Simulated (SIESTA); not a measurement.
Input of a SIESTA 5.4.2 run:

InCu.fdf

```
SystemName                      InCu
SystemLabel                     InCu
NumberOfSpecies                 2
NumberOfAtoms                   4
%block ChemicalSpeciesLabel
  1  49 In
  2  29 Cu
%endblock ChemicalSpeciesLabel

LatticeConstant                 1.0 Ang
%block LatticeVectors
     4.1766380098     0.0000000000     0.0000000000
    -2.0883190049     3.6170746189     0.0000000000
     0.0000000000     0.0000000000     4.9356549200
%endblock LatticeVectors
AtomicCoordinatesFormat         Fractional
%block AtomicCoordinatesAndAtomicSpecies
     0.6666666667     0.3333333333     0.7500000000  1  In
     0.3333333333     0.6666666667     0.2500000000  1  In
     0.0000000000     0.0000000000     0.0000000000  2  Cu
     0.0000000000     0.0000000000     0.5000000000  2  Cu
%endblock AtomicCoordinatesAndAtomicSpecies

%block kgrid.MonkhorstPack
    7   0   0  0.0
    0   7   0  0.0
    0   0   6  0.0
%endblock kgrid.MonkhorstPack
XC.Functional                   GGA
XC.Authors                      PBEsol
PAO.BasisSize                   DZP
PAO.EnergyShift                 0.003 Ry
Mesh.Cutoff                     800 Ry
OccupationFunction              FD
ElectronicTemperature           0.05 eV
MaxSCFIterations                120
SCF.MustConverge                false
SCF.Mixer.Method                Pulay
SCF.Mixer.Weight                0.25
SCF.Mixer.History               8
SCF.DM.Tolerance                5.0e-05
SCF.H.Tolerance                 1.0e-03 eV
WriteForces                     true
Charge.Mulliken                 end
BandLinesScale                  ReciprocalLatticeVectors
%block BandLines
    1    0.000000   0.000000   0.000000  \Gamma
   10    0.500000   0.000000   0.000000  M
    6    0.333333   0.333333   0.000000  K
   12    0.000000   0.000000   0.000000  \Gamma
    8    0.000000   0.000000   0.500000  A
   10    0.500000   0.000000   0.500000  L
    6    0.333333   0.333333   0.500000  H
   12    0.000000   0.000000   0.500000  A
    1    0.500000   0.000000   0.500000  L
    8    0.500000   0.000000   0.000000  M
    1    0.333333   0.333333   0.000000  K
    8    0.333333   0.333333   0.500000  H
%endblock BandLines
%block PAO.Basis
  In 4
  n=5 0 2
    6.955 0.000
  n=5 1 2
    9.500 0.000
  n=4 2 2
    4.114 0.000
  n=5 2 1
    9.500
  Cu 5
  n=3 0 2
    2.374 0.000
  n=4 0 2
    7.224 0.000
  n=3 1 2
    2.662 0.000
  n=4 1 1
    7.224
  n=3 2 2
    4.908 0.000
%endblock PAO.Basis
```

Potentials or basis: PseudoDojo 0.4 standard (PBEsol files), DZP (energy shift 0.003 Ry; two zetas on semicore shells).

Run with:

```console
$ siesta < InCu.fdf > InCu.out 2>&1
```

(1) Predict the pressure.

(2) Predict the band gap on the k mesh.

Results:

(1) -2.2 GPa.

(2) none (metal or under the smearing width).

Caveat: short orbitals over semicore shells can move pressures by several GPa; spin-orbit coupling is left out, which moves the levels of the heavy elements; the basis of atomic orbitals isn't converged, which shifts pressures, moduli and gaps.

The PBEsol band structure behind this (4 atoms in its input) needed 2.1 min on one thread of AMD EPYC 9R45 (Zen 5). The host was shared with other jobs, which can slow a run.
